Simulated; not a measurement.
# BIr (P-6m2): a series of runs

The runs below take BIr through single point, equation of state, with LDA.

Everything below comes from runs of the program. Logs are shortened: lines on timing, memory, paths and dates and some standing lists are left out, and cuts for length are marked.

## 1. The crystal as given

It takes space group P-6m2 (No. 187, hexagonal). Conventional cell: a = 3.042 Å, b = 3.042 Å, c = 2.703 Å, α = 90.00°, β = 90.00°, γ = 120.00°. Around Ir (site symmetry -6m2) lie 6 B at 2.22 Å. B (site symmetry -6m2) is surrounded by 6 Ir at 2.22 Å.

The cell comes from a database or a generator and needn't be the stable form of this composition.

## 2. Single point, LDA, 10.18 Å³/atom (volume scaled by 0.94)

input.yaml

```yaml
crystal:
  lattice:
    - [2.9800068156, 0.0, 0.0]
    - [-1.4900034078, 2.5807616057, 0.0]
    - [0.0, 0.0, 2.6477941271]
  atoms:
    - { symbol: Ir, position: [0.6666666667, 0.3333333333, 0.0] }
    - { symbol: B, position: [0.0, 0.0, 0.5] }
hamiltonian:
  xc: lda
  pseudopotentials: { kind: paw }
kpoints:
  mp_grid: { grid: [10, 10, 10] }
scf:
  occupations: { method: fermi_dirac, width: 0.05 }
output:
  forces: true
  stress: true
  eigenvalues: true
```

Potentials or basis: built-in PAW.

Command:

```console
$ dft run input.yaml --threads 2 --pin off --max-ram 5632MiB --backend cpu --events-out ev --progress --plain --runs-dir out
```

Standard output:

```text
Warning: RAYON_NUM_THREADS=2 ignored (pool sized by the plan → 2); use --threads N
Engine: dft, x86_64-unknown-linux-gnu
Pseudopotentials: kind: paw
Pseudopotential: Ir, paw, valence charge 17, recommended cutoff 420 eV (normal), Ir.paw
Pseudopotential: B, paw, valence charge 3, recommended cutoff 420 eV (normal), B.paw
Functional definition: SPW92
  exchange = slater_x
  correlation = pw_c
Crystal: 2 atoms, lattice volume = 20.363 Å³
Basis set: ecut = 420 eV, 393 PW (Γ)
Bands: 14, of which v1, the nominal top of the filled ones, is band 10 counted from 1 (9 counted from 0)
Symmetry: 12 space group operations
Space group: P-6m2 (ITA 187), of the structure as read, at distance tolerance 2.7e-5 Å
k-points: 84 of 1000 (time reversal used)
Non-local potential: Ir, projectors of the file, l = 0: 3, l = 1: 2, l = 2: 2, l = 3: 1
Non-local potential: B, projectors of the file, l = 0: 2, l = 1: 2, l = 2: 1
PAW form: soft (Blöchl's): semilocal exchange-correlation on the pseudo side does not see the compensation charge
PAW frozen core: Ir, regenerated for the run's functional, and the local potential with it (the file was generated under x = pbe(κ = 0.804, μ = 0.2195149727645171), c = pbe(β = 0.06672455060314922))
PAW frozen core: B, regenerated for the run's functional, and the local potential with it (the file was generated under x = pbe(κ = 0.804, μ = 0.2195149727645171), c = pbe(β = 0.06672455060314922))
PAW one-centre angular grid: Ir, 590 points (default); XC on 64 Gauss nodes
PAW one-centre angular grid: B, 110 points (default); XC on 64 Gauss nodes
Initial density: superposition of atomic densities (neutral atoms: chi_scale 0, normalization atom), corrected by the library's trained network
Initial wavefunctions: pseudopotential atomic-orbital guess
Functional: x = slater, c = lda
SCF iter   1: F=—  HF=-11813.544622 eV  |F-HF|=—  |Δ(HF+E_count)|=         —  Δρ=9.72e-3  dr2=6.94e-3  ethr=1.77e-3  ⟨swp⟩=5.4  Hψ=5767  notcnv=0
preconditioner: auto → none  [metal: Δε(μ)=0.058 eV  Ē_g=11.160 eV  σ=0.050 eV  W_gap=0.27  n_scr=8 (ndim 8)  ℏωp=28.5 eV  f_vac=0.000  D(μ)=1.12/eV (n_scr^D=8)  sad-step TF]
SCF iter   2: F=—  HF=-11813.545031 eV  |F-HF|=—  |Δ(HF+E_count)|=   4.09e-4  Δρ=5.74e-3  dr2=3.19e-3  ethr=3.47e-5  ⟨swp⟩=1.1  Hψ=1855  notcnv=0
SCF iter   3: F=—  HF=-11813.544741 eV  |F-HF|=—  |Δ(HF+E_count)|=   2.90e-4  Δρ=4.21e-4  dr2=1.71e-5  ethr=1.60e-5  ⟨swp⟩=2.2  Hψ=1680  notcnv=0
SCF iter   4: F=—  HF=-11813.544742 eV  |F-HF|=—  |Δ(HF+E_count)|=   1.33e-6  Δρ=1.10e-4  dr2=2.60e-6  ethr=8.57e-8  ⟨swp⟩=2.4  Hψ=1828  notcnv=0
iter 5 did not close the SCF: its close was put off for the readings that it lacked (scf_convergence_deferred on its scf_iter line)
SCF iter   5: F=-11813.544741 eV  HF=-11813.544741 eV  |F-HF|=6.38e-9  |Δ(HF+E_count)|=   8.06e-7  Δρ=1.52e-5  dr2=2.23e-8  ethr=1.30e-8  ⟨swp⟩=2.2  Hψ=1686  notcnv=0
SCF iter   6: F=-11813.544741 eV  HF=-11813.544741 eV  |F-HF|=3.27e-11  |Δ(HF+E_count)|=  6.77e-10  Δρ=2.00e-6  dr2=3.20e-10  ethr=1.12e-10  ⟨swp⟩=2.2  Hψ=4056  notcnv=0
SCF 1 converged in 6 iterations: F = -11813.544741 eV  dr2 = 3.20e-10
SCF converged after 6 iterations
Free energy (F): -11813.544741 eV
Harris-Foulkes:  -11813.544741 eV  (|F-HF|=3.27e-11)
Internal energy: -11813.535998 eV  (E = F + TS)
E sigma→0 (E₀):  -11813.540370 eV
Entropy (-TS):   -0.008743 eV (-4.372 meV/atom)
Fermi energy:    21.656126 eV
--- Per-component energies (eV) ---
  E_band       = -118.390075
  E_kinetic    = 676.399517
  E_local      = -1342.353043  (includes V_loc(G=0)·N_el)
  E_nonlocal   = 92.163504
  E_hartree    = 518.912510
  E_xc         = -300.241622
  E_vxc        = -340.344069  (∫ρ·V_xc dr)
  E_paw        = -9026.372194  (= ΣΔE_a)
  E_vpaw       = -242.080950  (= ΣTr[D̂ρ^β])
  E_aug_tail   = 0.000025  (compensation charges beyond the density's cutoff)
  E_ewald      = -2432.502132
  E_core_change = 0.457436  (= ΣΔE_core)
  E_smearing   = -0.008743  (= −TS)
  E_closure    = 0.000000  (closes the sum)
  Σ components = -11813.544741   (vs F -11813.544741, Δ=0.00e0)
--- Forces (eV/Å), atoms counted from 1 ---
  atom   1  Ir     0.00000000     0.00000000     0.00000000
  atom   2  B      0.00000000    -0.00000000     0.00000000
  max |Σ_I F_I| component: 6.94e-17 eV/Å
--- Stress (GPa, compression-positive) ---
        8.491145      -0.000000       0.000000
       -0.000000       8.491145       0.000000
        0.000000       0.000000      15.039550
  P = ⅓ Tr σ = 10.6739 GPa (106.739 kbar)
--- Band table (eV; the first three rows and the last of 84) ---
  k-point 0: bands = ["-71.4562", "-28.2593", "-28.1343", "-28.1343", "7.8522", "14.6802", "16.1423", "16.1423", "20.5538", "20.5538", "24.2701", "27.5182", "27.5182", "29.8762"]
  k-point 1: bands = ["-71.4531", "-28.3163", "-28.1289", "-28.1289", "8.1199", "14.8486", "16.2516", "16.2516", "20.0629", "20.0629", "23.7861", "27.7843", "27.7843", "29.9783"]
  k-point 2: bands = ["-71.4449", "-28.4638", "-28.1147", "-28.1147", "8.8702", "15.1921", "16.5478", "16.5478", "19.0453", "19.0453", "22.8686", "27.8897", "27.8897", "30.2467"]
  k-point 83: bands = ["-71.4103", "-28.7954", "-28.2647", "-28.2176", "12.3391", "13.3713", "14.9425", "18.3281", "19.9309", "21.6684", "25.0253", "27.1661", "28.2758", "29.2032"]
```

It took 1.8 s on 2 threads of Intel Xeon at 2.70GHz, shared host; peak memory 0.32 GiB.

Results:

| Quantity | Value |
| --- | --- |
| Free energy | -11813.5447 eV |
| Pressure | 10.7 GPa |
| Band gap on the k mesh | none (metal or under the smearing width) |

Caveat: the PAW data sets come from PBE, with cores solved anew for the run's functional, which leaves a small shift of forces and pressure.

## 3. Single point, LDA, 10.40 Å³/atom (volume scaled by 0.96)

input.yaml: that of step 2 with these lines changed.

```diff
@@ -2,5 +2,5 @@
   lattice:
-    - [2.9800068156, 0.0, 0.0]
-    - [-1.4900034078, 2.5807616057, 0.0]
-    - [0.0, 0.0, 2.6477941271]
+    - [3.0009934705, 0.0, 0.0]
+    - [-1.5004967353, 2.598936582, 0.0]
+    - [0.0, 0.0, 2.666441179]
   atoms:
@@ -19 +19,5 @@
   eigenvalues: true
+  write_density: true
+  write_potential: true
+  elf: true
+  volumetric_format: npy
```

Potentials or basis: built-in PAW.

Command:

```console
$ dft run input.yaml --threads 2 --pin off --max-ram 5632MiB --backend cpu --events-out ev --progress --plain --runs-dir out
```

Wall time 2.1 s (2 threads of Intel Xeon at 2.70GHz, shared host); peak memory 0.33 GiB.

The run converged. Its results:

```
Free energy            : -11813.5626 eV
Pressure               : 2.7 GPa
Band gap on the k mesh : none (metal or under the smearing width)
```

Caveat: the PAW data sets come from PBE, with cores solved anew for the run's functional, which leaves a small shift of forces and pressure.

## 4. Single point, LDA, 10.61 Å³/atom (volume scaled by 0.98)

input.yaml

```yaml
crystal:
  lattice:
    - [3.0216906313, 0.0, 0.0]
    - [-1.5108453156, 2.616860849, 0.0]
    - [0.0, 0.0, 2.6848310096]
  atoms:
    - { symbol: Ir, position: [0.6666666667, 0.3333333333, 0.0] }
    - { symbol: B, position: [0.0, 0.0, 0.5] }
hamiltonian:
  xc: lda
  pseudopotentials: { kind: paw }
kpoints:
  mp_grid: { grid: [10, 10, 10] }
scf:
  occupations: { method: fermi_dirac, width: 0.05 }
output:
  forces: true
  stress: true
  eigenvalues: true
```

Command:

```console
$ dft run input.yaml --threads 2 --pin off --max-ram 5632MiB --backend cpu --events-out ev --progress --plain --runs-dir out
```

Wall time 1.7 s (2 threads of Intel Xeon at 2.70GHz, shared host); peak memory 0.33 GiB.

It converged, with:

* Free energy: -11813.5602 eV
* Pressure: -4.4 GPa
* Band gap on the k mesh: none (metal or under the smearing width)

Caveat: the PAW data sets come from PBE, with cores solved anew for the run's functional, which leaves a small shift of forces and pressure.

## 5. Single point, LDA, 10.83 Å³/atom

input.yaml: that of step 4 with these lines changed.

```diff
@@ -2,5 +2,5 @@
   lattice:
-    - [3.0216906313, 0.0, 0.0]
-    - [-1.5108453156, 2.616860849, 0.0]
-    - [0.0, 0.0, 2.6848310096]
+    - [3.0421080792, 0.0, 0.0]
+    - [-1.5210540396, 2.6345428776, 0.0]
+    - [0.0, 0.0, 2.70297231]
   atoms:
```

Command:

```console
$ dft run input.yaml --threads 2 --pin off --max-ram 5632MiB --backend cpu --events-out ev --progress --plain --runs-dir out
```

It took 1.5 s on 2 threads of Intel Xeon at 2.70GHz, shared host; peak memory 0.33 GiB.

The run converged. Its results:

```yaml
Free_energy: -11813.5396 eV
Pressure: -10.7 GPa
Band_gap_on_the_k_mesh: none (metal or under the smearing width)
```

Caveat: the PAW data sets come from PBE, with cores solved anew for the run's functional, which leaves a small shift of forces and pressure.

## 6. Single point, LDA, 11.05 Å³/atom (volume scaled by 1.02)

input.yaml: that of step 5 with these lines changed.

```diff
@@ -2,5 +2,5 @@
   lattice:
-    - [3.0421080792, 0.0, 0.0]
-    - [-1.5210540396, 2.6345428776, 0.0]
-    - [0.0, 0.0, 2.70297231]
+    - [3.0622550775, 0.0, 0.0]
+    - [-1.5311275387, 2.6519906899, 0.0]
+    - [0.0, 0.0, 2.7208733106]
   atoms:
```

Potentials or basis: built-in PAW.

Command:

```console
$ dft run input.yaml --threads 2 --pin off --max-ram 5632MiB --backend cpu --events-out ev --progress --plain --runs-dir out
```

Wall time 1.6 s (2 threads of Intel Xeon at 2.70GHz, shared host); peak memory 0.33 GiB.

It converged, with:

| Quantity | Value |
| --- | --- |
| Free energy | -11813.5027 eV |
| Pressure | -16.4 GPa |
| Band gap on the k mesh | none (metal or under the smearing width) |

Caveat: the PAW data sets come from PBE, with cores solved anew for the run's functional, which leaves a small shift of forces and pressure.

## 7. Single point, LDA, 11.26 Å³/atom (volume scaled by 1.04)

input.yaml: that of step 6 with these lines changed.

```diff
@@ -2,5 +2,5 @@
   lattice:
-    - [3.0622550775, 0.0, 0.0]
-    - [-1.5311275387, 2.6519906899, 0.0]
-    - [0.0, 0.0, 2.7208733106]
+    - [3.0821404079, 0.0, 0.0]
+    - [-1.5410702039, 2.6692118912, 0.0]
+    - [0.0, 0.0, 2.7385418141]
   atoms:
```

Command:

```console
$ dft run input.yaml --threads 2 --pin off --max-ram 5632MiB --backend cpu --events-out ev --progress --plain --runs-dir out
```

Run time: 1.6 s. Hardware: 2 threads of Intel Xeon at 2.70GHz, shared host; peak memory 0.33 GiB.

It converged, with:

```yaml
Free_energy: -11813.4514 eV
Pressure: -21.5 GPa
Band_gap_on_the_k_mesh: none (metal or under the smearing width)
```

Caveat: the PAW data sets come from PBE, with cores solved anew for the run's functional, which leaves a small shift of forces and pressure.

## 8. Single point, LDA, 11.48 Å³/atom (volume scaled by 1.06)

input.yaml: that of step 7 with these lines changed.

```diff
@@ -2,5 +2,5 @@
   lattice:
-    - [3.0821404079, 0.0, 0.0]
-    - [-1.5410702039, 2.6692118912, 0.0]
-    - [0.0, 0.0, 2.7385418141]
+    - [3.1017724047, 0.0, 0.0]
+    - [-1.5508862024, 2.6862136992, 0.0]
+    - [0.0, 0.0, 2.7559852259]
   atoms:
@@ -19 +19,5 @@
   eigenvalues: true
+  write_density: true
+  write_potential: true
+  elf: true
+  volumetric_format: npy
```

Command:

```console
$ dft run input.yaml --threads 2 --pin off --max-ram 5632MiB --backend cpu --events-out ev --progress --plain --runs-dir out
```

It took 2.3 s on 2 threads of Intel Xeon at 2.70GHz, shared host; peak memory 0.34 GiB.

It converged, with:

* Free energy: -11813.3872 eV
* Pressure: -26.0 GPa
* Band gap on the k mesh: none (metal or under the smearing width)

Caveat: the PAW data sets come from PBE, with cores solved anew for the run's functional, which leaves a small shift of forces and pressure.

## 9. Equation of state, LDA

Potentials or basis: built-in PAW.

This step only gathers the single runs of the series.

Results:

| Quantity | Value |
| --- | --- |
| Equilibrium volume | 10.48 Å³/atom |
| Bulk modulus at fixed shape and positions | 349 GPa |
| Pressure derivative of the bulk modulus | 4.5 |

Energy against volume, from the lowest point:
| volume (Å³/atom) | energy (meV/atom) |
| --- | --- |
| 10.182 | 8.95 |
| 10.398 | 0.00 |
| 10.615 | 1.22 |
| 10.832 | 11.53 |
| 11.048 | 29.95 |
| 11.265 | 55.62 |
| 11.481 | 87.74 |

Caveat: the cell was scaled at fixed shape and fractional positions, which overstates the stiffness of a crystal with free parameters, most of all of layers and chains. Spin-orbit coupling is left out, which matters for the levels of Ir.
